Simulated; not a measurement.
# Ti2O: lattice vibrations and screening

This session takes Ti2O and sets out to relax to small forces and stress, compute the phonons at Γ and, if it has a gap, its response to an electric field and read the electric field gradients at the nuclei.

Program: an electronic-structure code. Level of theory: DFT PBE+U, scalar-relativistic, plane waves, PAW. These are calculated values, not measurements.

**1. The structure to begin with**

Symmetry: P-3m1, No. 164, trigonal system. Conventional cell: a = 2.995 Å, b = 2.995 Å, c = 4.886 Å, α = 90.00°, β = 90.00°, γ = 120.00°. Ti (site symmetry 3m) is surrounded by 3 O at 2.17 Å. Around O (site symmetry -3m) lie 6 Ti at 2.17 Å.

As a file:

```
Ti O
1.0
     2.99461    0.00000    0.00000
    -1.49731    2.59341    0.00000
     0.00000    0.00000    4.88650
Ti O
2 1
Direct
  0.66667 0.33333 0.26870
  0.33333 0.66667 0.73130
  0.00000 0.00000 0.00000
```

This cell was relaxed beforehand with the same method: volume 12.65 Å³/atom, gap on the mesh none (metal).

**2. Relaxing to 0.001 eV/Å, with the smearing for a metal**

Response functions are second derivatives at a minimum, so forces and stress are first brought close to zero on the mesh and occupations that the response runs use.

Contents of input.yaml:

```yaml
crystal:
  lattice:
    - [2.9946117525, 0.0, 0.0]
    - [-1.4973058763, 2.5934098521, 0.0]
    - [0.0, 0.0, 4.8864955355]
  atoms:
    - { symbol: Ti, position: [0.6666666667, 0.3333333333, 0.2686973722] }
    - { symbol: Ti, position: [0.3333333333, 0.6666666667, 0.7313026278] }
    - { symbol: O, position: [0.0, 0.0, 0.0] }
basis:
  ecutwfc: 420
kpoints:
  mp_grid: { grid: [18, 18, 10] }
hamiltonian:
  xc: pbe
  hubbard: { sites: [{ species: Ti, l: d, u_eff: 4.0 }] }
scf:
  occupations: { method: fermi_dirac, width: 0.15 }
output:
  forces: true
  stress: true
  eigenvalues: true
relax:
  adjacent_minimum: "off"
  f_tol: 0.001
  max_steps: 60
  cell: { stress_tol: 0.01 }
```

Run with:

```console
dft run input.yaml --threads 1 --pin off --max-ram 2560MiB --backend cpu --events-out ev --progress --plain --runs-dir out
```

The log of the run, shortened:

```text
Warning: RAYON_NUM_THREADS=1 ignored (pool sized by the plan → 1); use --threads N
Ti: projections on atomic orbitals take those of the free atom [Ne] 3s2 3p6 3d2 4s2, of charge +0.00 (hamiltonian.pseudopotentials.projection_atoms); the dataset's partial waves leave at most 4.1e-7 of an orbital's norm unspanned inside its sphere
O: projections on atomic orbitals take those of the free atom [He] 2s2 2p4, of charge +0.00 (hamiltonian.pseudopotentials.projection_atoms); the dataset's partial waves leave at most 1.9e-8 of an orbital's norm unspanned inside its sphere
band count auto-derived: 20 (N_el = 30.0; filled up to band 15; 19 by the electrons, moments and atoms)
[...]
Pseudopotentials: kind: paw
Pseudopotential: Ti, paw, valence charge 12, recommended cutoff 420 eV (normal), Ti.paw
Pseudopotential: O, paw, valence charge 6, recommended cutoff 420 eV (normal), O.paw
Functional definition: PBE
[...]
Crystal: 3 atoms, lattice volume = 37.950 Å³
Basis set: ecut = 420 eV, 713 PW (Γ), exchange–correlation on 48×48×72 points (8 copies of the dense FFT grid, shifted against one another)
Bands: 20, of which v1, the nominal top of the filled ones, is band 15 counted from 1 (14 counted from 0)
Symmetry: 12 space group operations
Space group: P-3m1 (ITA 164), of the structure as read, at distance tolerance 3.4e-5 Å
k-points: 330 of 3240
[...]
SCF converged after 6 iterations
Free energy (F): -5561.697010 eV
[...]
E sigma→0 (E₀):  -5561.642305 eV
Entropy (-TS):   -0.109410 eV (-36.470 meV/atom)
Fermi energy:    15.169273 eV
[...]
--- Forces (eV/Å), atoms counted from 1 ---
  atom   1  Ti     0.00000000     0.00000000     0.00011908
  atom   2  Ti    -0.00000000    -0.00000000    -0.00011908
  atom   3  O     -0.00000000     0.00000000     0.00000000
[...]
--- Stress (GPa, compression-positive) ---
        0.000138       0.000000       0.000000
        0.000000       0.000138       0.000000
        0.000000       0.000000       0.001096
  P = ⅓ Tr σ = 0.0005 GPa (0.005 kbar)
--- Band table (eV; the first three rows and the last of 330) ---
  k-point 0: bands = ["-43.0140", "-42.9075", "-19.5199", "-19.0431", "-19.0431", "-18.9732", "-18.9732", "-18.9247", "-6.0007", "7.4486", "9.2558", "9.2558", "10.7577", "14.6903", "15.0381", "15.7402", "15.7402", "16.2812", "16.2812", "16.6124"]
[...]
Occupation matrices written to <dir>
--- Relaxed structure (5 steps of the walk, 4 accepted, 2 SCFs on fresh bases) ---
  F+E_penalty+E_count = -5561.69700980 eV   max|allowed force component| = 1.191e-4 eV/Å   (the final SCF, on the basis selected at the relaxed cell)
  cell:  # Å, volume = 38.0401 Å³
    - [2.9940873854071803, 2.886251773140839e-11, 1.8306556969001166e-33]
    - [-1.497043692728586, 2.592955736898716, -2.0052864566025815e-33]
    - [2.9871955463322415e-33, -2.053696938103416e-33, 4.899836792691034]
  atoms:
    - { symbol: Ti, position: [0.6666666666666667, 0.3333333333333333, 0.26801859903873015] }
    - { symbol: Ti, position: [0.3333333333333333, 0.6666666666666666, 0.7319814009612698] }
    - { symbol: O, position: [-8.896617151082101e-36, 2.4858907112730467e-35, 2.0590230357872116e-84] }
```

It took 2 min on 1 thread of Arm Neoverse V2, shared host; peak memory 0.68 GiB.

Relaxation path:

| step | energy from step 1 (eV/cell) | largest force component (eV/Å) | pressure (GPa) | volume (Å³) |
| --- | --- | --- | --- | --- |
| 1 | 0.0000 | 0.0588 | 0.34 | 37.95 |
| 2 | 0.0010 | 0.0787 | -0.49 | 38.17 |
| 3 | -0.0003 | 0.0007 | -0.01 | 38.04 |
| 4 | -0.0003 | 0.0003 | 0.00 | 38.04 |
| 5 | -0.0005 | 0.0003 | 0.01 | 38.04 |
| 6 | -0.0005 | 0.0001 | 0.00 | 38.04 |
| 7 | -0.0005 | 0.0001 | 0.00 | 38.04 |

Step 1 is the start. Steps 5, 7 each repeat the geometry before them on a plane-wave basis chosen anew, so the energy can jump there without any move. Step 2 was tried and not accepted.

|  | before | after | change |
| --- | --- | --- | --- |
| a (Å) | 2.995 | 2.994 | 0.0 % |
| b (Å) | 2.995 | 2.994 | 0.0 % |
| c (Å) | 4.886 | 4.900 | +0.3 % |
| volume (Å³/atom) | 12.65 | 12.68 | +0.2 % |
| shortest distance (Å) | 2.171 | 2.171 | 0.0 % |
| space group (0.01 Å) | P-3m1 | P-3m1 | same |

Forces and stress were held to the start's 12 operations: a distortion of lower symmetry was not tested.

**3. Zone-centre modes**

Contents of input.yaml:

```yaml
crystal:
  lattice:
    - [2.9940873854, 0.0, 0.0]
    - [-1.4970436927, 2.5929557369, 0.0]
    - [0.0, 0.0, 4.8998367927]
  atoms:
    - { symbol: Ti, position: [0.6666666667, 0.3333333333, 0.268018599] }
    - { symbol: Ti, position: [0.3333333333, 0.6666666667, 0.731981401] }
    - { symbol: O, position: [0.0, 0.0, 0.0] }
basis:
  ecutwfc: 420
kpoints:
  mp_grid: { grid: [18, 18, 10] }
hamiltonian:
  xc: pbe
  hubbard: { sites: [{ species: Ti, l: d, u_eff: 4.0 }] }
scf:
  occupations: { method: fermi_dirac, width: 0.15 }
output:
  eigenvalues: true
phonons:
  method: dfpt
  eigenvectors: true
```

Run with:

```console
dft run input.yaml --threads 1 --pin off --max-ram 2560MiB --backend cpu --events-out ev --progress --plain --runs-dir out
```

The log of the run:

```text
Warning: RAYON_NUM_THREADS=1 ignored (pool sized by the plan → 1); use --threads N
Ti: projections on atomic orbitals take those of the free atom [Ne] 3s2 3p6 3d2 4s2, of charge +0.00 (hamiltonian.pseudopotentials.projection_atoms); the dataset's partial waves leave at most 4.1e-7 of an orbital's norm unspanned inside its sphere
O: projections on atomic orbitals take those of the free atom [He] 2s2 2p4, of charge +0.00 (hamiltonian.pseudopotentials.projection_atoms); the dataset's partial waves leave at most 1.9e-8 of an orbital's norm unspanned inside its sphere
band count auto-derived: 20 (N_el = 30.0; filled up to band 15; 19 by the electrons, moments and atoms)
Engine: dft, aarch64-unknown-linux-gnu
[... 4 set-up lines as earlier in the session ...]
  parameter kappa = 0.804
  parameter beta = 0.06672455060314922
  exchange = pbe_x(kappa = kappa, mu = beta*pi^2/3)
  correlation = pbe_c(beta = beta)
Crystal: 3 atoms, lattice volume = 38.040 Å³
Basis set: ecut = 420 eV, 713 PW (Γ), exchange–correlation on 48×48×72 points (8 copies of the dense FFT grid, shifted against one another)
Bands: 20, of which v1, the nominal top of the filled ones, is band 15 counted from 1 (14 counted from 0)
[... 1 set-up line as earlier in the session ...]
k-points: 866 of 3240 (irreducible under 2 space group operations, time reversal used)
Non-local potential: Ti, projectors of the file, l = 0: 3, l = 1: 2, l = 2: 3, l = 3: 1
Non-local potential: O, projectors of the file, l = 0: 2, l = 1: 2, l = 2: 1
PAW form: soft (Blöchl's): semilocal exchange-correlation on the pseudo side does not see the compensation charge
PAW one-centre angular grid: Ti, 590 points (default); XC on 64 Gauss nodes
PAW one-centre angular grid: O, 110 points (default); XC on 64 Gauss nodes
Initial density: superposition of atomic densities (chi_scale 0.1, normalization cell, long waves of neutral atoms under a Hubbard term (reshape's long-wave potential 0.16 eV rms, cloud 2.26 Å wide))
Initial wavefunctions: pseudopotential atomic-orbital guess
Functional: x = pbe(κ = 0.804, μ = 0.2195149727645171), c = pbe(β = 0.06672455060314922)
SCF iter   1: F=—  HF=-5564.460525 eV  |F-HF|=—  |Δ(HF+E_count)|=         —  Δρ=1.34e-1  dr2=1.45e1  ethr=3.10e-3  ⟨swp⟩=4.9  Hψ=150859  notcnv=0
automatic band count: the SCF goes on with 25 bands, as 20 were too few: they end inside the smearing window of the response
preconditioner: auto → Kerker (q_TF=auto, 2.622 Å⁻¹)  [metal: Δε(μ)=0.034 eV  Ē_g=8.857 eV  σ=0.150 eV  W_gap=0.06  n_scr=10 (ndim 8)  ℏωp=22.5 eV  f_vac=0.000  D(μ)=1.04/eV (n_scr^D=2)]
SCF iter   2: F=—  HF=-5562.650341 eV  |F-HF|=—  |Δ(HF+E_count)|=    1.81e0  Δρ=5.33e-2  dr2=3.47e0  ethr=3.10e-3  ⟨swp⟩=2.5  Hψ=43813  notcnv=0
SCF iter   3: F=—  HF=-5562.131355 eV  |F-HF|=—  |Δ(HF+E_count)|=   5.19e-1  Δρ=3.15e-2  dr2=1.67e0  ethr=3.10e-3  ⟨swp⟩=2.4  Hψ=40516  notcnv=0
SCF iter   4: F=—  HF=-5561.703410 eV  |F-HF|=—  |Δ(HF+E_count)|=   4.28e-1  Δρ=9.16e-3  dr2=8.25e-2  ethr=3.10e-3  ⟨swp⟩=2.5  Hψ=34280  notcnv=0
SCF iter   5: F=—  HF=-5561.693499 eV  |F-HF|=—  |Δ(HF+E_count)|=   9.91e-3  Δρ=4.16e-3  dr2=4.08e-3  ethr=2.75e-4  ⟨swp⟩=1.1  Hψ=28698  notcnv=0
SCF iter   6: F=—  HF=-5561.696603 eV  |F-HF|=—  |Δ(HF+E_count)|=   3.10e-3  Δρ=1.43e-3  dr2=5.58e-4  ethr=1.36e-5  ⟨swp⟩=2.2  Hψ=26693  notcnv=0
SCF iter   7: F=—  HF=-5561.696967 eV  |F-HF|=—  |Δ(HF+E_count)|=   3.65e-4  Δρ=6.37e-4  dr2=1.00e-4  ethr=1.86e-6  ⟨swp⟩=2.9  Hψ=35392  notcnv=0
SCF iter   8: F=—  HF=-5561.697011 eV  |F-HF|=—  |Δ(HF+E_count)|=   4.42e-5  Δρ=1.73e-4  dr2=1.26e-5  ethr=3.34e-7  ⟨swp⟩=2.0  Hψ=32781  notcnv=0
SCF iter   9: F=—  HF=-5561.697011 eV  |F-HF|=—  |Δ(HF+E_count)|=   7.68e-7  Δρ=7.62e-5  dr2=2.04e-6  ethr=4.19e-8  ⟨swp⟩=2.0  Hψ=32787  notcnv=0
SCF iter  10: F=—  HF=-5561.697010 eV  |F-HF|=—  |Δ(HF+E_count)|=   7.74e-7  Δρ=1.71e-5  dr2=1.20e-7  ethr=6.82e-9  ⟨swp⟩=2.6  Hψ=33302  notcnv=0
SCF iter  11: F=—  HF=-5561.697010 eV  |F-HF|=—  |Δ(HF+E_count)|=   3.23e-9  Δρ=4.99e-6  dr2=5.93e-9  ethr=4.00e-10  ⟨swp⟩=2.4  Hψ=29939  notcnv=0
SCF iter  12: F=—  HF=-5561.697010 eV  |F-HF|=—  |Δ(HF+E_count)|=  5.09e-11  Δρ=2.41e-6  dr2=1.86e-9  ethr=1.98e-11  ⟨swp⟩=2.1  Hψ=28453  notcnv=0
SCF iter  13: F=—  HF=-5561.697010 eV  |F-HF|=—  |Δ(HF+E_count)|=  2.27e-10  Δρ=5.25e-7  dr2=1.11e-10  ethr=6.20e-12  ⟨swp⟩=2.0  Hψ=24142  notcnv=0
SCF iter  14: F=-5561.697010 eV  HF=-5561.697010 eV  |F-HF|=1.82e-12  |Δ(HF+E_count)|=  1.09e-11  Δρ=6.79e-8  dr2=9.12e-13  ethr=1.00e-12  ⟨swp⟩=4.2  Hψ=79114  notcnv=0
SCF 1 converged in 14 iterations: F = -5561.697010 eV  dr2 = 9.12e-13
DFPT response loops at Γ: preconditioner auto → Kerker (q_TF=auto, 2.622 Å⁻¹) (partly filled bands, converged f_vac=0.000); β = 1.00, the filter's whole step (`scf.mixing.beta` (0.50) is not read by the response loops under this deck's `scf.mixing.preconditioner`; to damp them name `kerker` or `kerker_dos`, under which they read `scf.mixing.beta`, and type it under 1.00, their step now; both keys bind the ground state too); Broyden in place of MSR1
SCF converged after 14 iterations
Free energy (F): -5561.697010 eV
Harris-Foulkes:  -5561.697010 eV  (|F-HF|=1.82e-12)
Internal energy: -5561.587598 eV  (E = F + TS)
E sigma→0 (E₀):  -5561.642304 eV
Entropy (-TS):   -0.109412 eV (-36.471 meV/atom)
Fermi energy:    15.169273 eV
--- Per-component energies (eV) ---
  E_band       = -281.559592
  E_kinetic    = 719.585646
  E_local      = -1807.344345  (includes V_loc(G=0)·N_el)
  E_nonlocal   = 61.495769
  E_hartree    = 727.226450
  E_xc         = -269.892603
  E_vxc        = -339.707979  (∫ρ·V_xc dr)
  E_hubbard    = 7.894585  (on-site DFT+U / exact-exchange correction)
  E_vhub       = 4.671707  (the Hubbard potential's part of the band-sum identity)
  E_paw        = -2251.668151  (= ΣΔE_a)
  E_vpaw       = -374.715995  (= ΣTr[D̂ρ^β])
  E_aug_tail   = 0.002714  (compensation charges beyond the density's cutoff)
  E_ewald      = -2748.887664
  E_smearing   = -0.109412  (= −TS)
  E_closure    = 0.000000  (closes the sum)
  Σ components = -5561.697010   (vs F -5561.697010, Δ=0.00e0)
--- Band table (eV; the first three rows and the last of 866) ---
  k-point 0: bands = ["-43.0140", "-42.9075", "-19.5199", "-19.0431", "-19.0431", "-18.9732", "-18.9732", "-18.9247", "-6.0007", "7.4486", "9.2558", "9.2558", "10.7577", "14.6903", "15.0381", "15.7402", "15.7402", "16.2812", "16.2812", "16.6124", "16.6124", "18.9617", "18.9617", "19.4349", "23.2683"]
  k-point 1: bands = ["-43.0120", "-42.9099", "-19.5063", "-19.0421", "-19.0421", "-18.9743", "-18.9743", "-18.9396", "-5.9964", "7.3895", "9.2508", "9.2508", "10.8940", "14.5089", "15.2122", "15.7121", "15.7121", "16.2930", "16.2930", "16.6971", "16.6971", "18.8865", "18.8865", "19.1340", "23.5958"]
  k-point 2: bands = ["-43.0063", "-42.9166", "-19.4666", "-19.0390", "-19.0390", "-18.9826", "-18.9773", "-18.9773", "-5.9851", "7.2488", "9.2384", "9.2384", "11.2606", "14.2150", "15.4738", "15.6289", "15.6289", "16.4010", "16.4010", "16.8689", "16.8689", "18.4667", "18.6736", "18.6736", "24.3474"]
  k-point 865: bands = ["-42.9153", "-42.8882", "-19.4134", "-19.3480", "-19.2351", "-19.1751", "-19.1205", "-19.0252", "-5.4663", "7.3039", "8.2340", "8.3852", "13.4369", "13.7526", "14.1872", "16.2828", "16.7898", "17.0423", "17.2230", "17.7186", "18.0849", "18.7360", "19.5839", "22.7303", "24.2813"]
Occupation matrices written to <dir>
--- Phonons (Γ-DFPT): 4 representative perturbations + reference, on 866 of 3240 k-points (Σ response iterations 42) ---
  k mesh reduced under 2 symmetry operations, with k and −k counted as one. Each operation leaves every solved perturbation unchanged. A smaller set is not considered because the run has a Hubbard term
  ASR residual: 1.406e-3 → 0.000e0 eV/Å²; symmetrization residual: 5.295e-6 eV/Å²
  ASR residual per site (eV/Å²): 1.41e-3 1.41e-3 1.28e-4
  Γ frequencies (cm⁻¹): 0.00 0.00 0.00 149.84 149.84 285.47 363.34 363.34 403.11
  non-analytic LO–TO correction: not included (Born effective charges unavailable; polar crystals: no LO–TO splitting at Γ)
```

It took 18 min on 1 thread of Arm Neoverse V2, shared host; peak memory 2.5 GiB.

The optical modes at Γ, the three translations left out (i: imaginary):

| cm⁻¹ | meV | modes |
| --- | --- | --- |
| 150 | 18.6 | 2 |
| 285 | 35.4 | 1 |
| 363 | 45.0 | 2 |
| 403 | 50.0 | 1 |

Displacements in the lowest optical mode (150 cm⁻¹), eigenvector over the root of the mass, scaled so that the longest move is 1. It is one member of a degenerate level, so its direction within the level is arbitrary.

| atom | x | y | z |
| --- | --- | --- | --- |
| Ti1 | -0.03 | 1.00 | 0.00 |
| Ti2 | 0.03 | -1.00 | 0.00 |
| O3 | 0.00 | 0.00 | 0.00 |

Displacements in the highest mode (403 cm⁻¹), eigenvector over the root of the mass, scaled so that the longest move is 1.

| atom | x | y | z |
| --- | --- | --- | --- |
| Ti1 | 0.00 | 0.00 | 0.17 |
| Ti2 | 0.00 | 0.00 | 0.17 |
| O3 | 0.00 | 0.00 | -1.00 |

**4. Electric field gradients at the nuclei**

Edit input.yaml of step 3 so:

```diff
@@ -19,5 +19,11 @@
 output:
+  forces: true
+  stress: true
   eigenvalues: true
-phonons:
-  method: dfpt
-  eigenvectors: true
+  efg: {}
+checkpoint:
+  read: start.run
+  write: ck
+  compress: false
+  write_wavefunctions: false
+  write_every: 100000
```

Run with:

```console
dft run input.yaml --threads 1 --pin off --max-ram 2560MiB --backend cpu --events-out ev --progress --plain --runs-dir out
```

The log of the run, shortened:

```text
Warning: RAYON_NUM_THREADS=1 ignored (pool sized by the plan → 1); use --threads N
Ti: projections on atomic orbitals take those of the free atom [Ne] 3s2 3p6 3d2 4s2, of charge +0.00 (hamiltonian.pseudopotentials.projection_atoms); the dataset's partial waves leave at most 4.1e-7 of an orbital's norm unspanned inside its sphere
O: projections on atomic orbitals take those of the free atom [He] 2s2 2p4, of charge +0.00 (hamiltonian.pseudopotentials.projection_atoms); the dataset's partial waves leave at most 1.9e-8 of an orbital's norm unspanned inside its sphere
band count auto-derived: 20 (N_el = 30.0; filled up to band 15; 19 by the electrons, moments and atoms)
[...]
[... 4 set-up lines as earlier in the session ...]
[...]
--- Stress (GPa, compression-positive) ---
        0.000129       0.000000       0.000000
        0.000000       0.000129       0.000000
        0.000000       0.000000       0.001092
  P = ⅓ Tr σ = 0.0005 GPa (0.005 kbar)
--- PAW observables at the nuclei: V_zz in 10²¹ V/m², potentials from the cell's mean, atoms counted from 1 ---
  atom   1  Ti V_zz =    -1.189717   η = 0.0000   by run symmetry: allowed
            electrostatic potential = -2531.660329 V   contact ρ = none
  atom   2  Ti V_zz =    -1.189717   η = 0.0000   by run symmetry: allowed
            electrostatic potential = -2531.660329 V   contact ρ = none
  atom   3  O  V_zz =    -0.269499   η = 0.0000   by run symmetry: allowed
            electrostatic potential = -626.897691 V   contact ρ = none
--- Band table (eV; the first three rows and the last of 330) ---
  k-point 0: bands = ["-43.0140", "-42.9075", "-19.5199", "-19.0431", "-19.0431", "-18.9732", "-18.9732", "-18.9247", "-6.0007", "7.4486", "9.2558", "9.2558", "10.7577", "14.6903", "15.0381", "15.7402", "15.7402", "16.2812", "16.2812", "16.6124"]
[...]
Occupation matrices written to <dir>
```

It took 15 s on 1 thread of Arm Neoverse V2, shared host; peak memory 0.66 GiB.

One row a distinct site:

| atom | V_zz (10²¹ V/m²) | η |
| --- | --- | --- |
| Ti1 | -1.19 | 0.00 |
| O3 | -0.270 | 0.00 |

**5. What came out**

```
             quantity                  value
   optical modes at Γ        150 to 403 cm⁻¹
largest V_zz, in size  1.19 ×10²¹ V/m² at Ti
```

In words: No zone-centre mode is imaginary. That tests stability at Γ alone. Ti1 feels the strongest gradient, -1.19 ×10²¹ V/m². η is zero at all sites: each lies on an axis of threefold or higher symmetry, or has no gradient. A semilocal functional can close a small gap, so the metal found here is not certain. Metallic runs without spin could have a lower magnetic solution. In a metal such response values depend on mesh and smearing, which were not converged here.
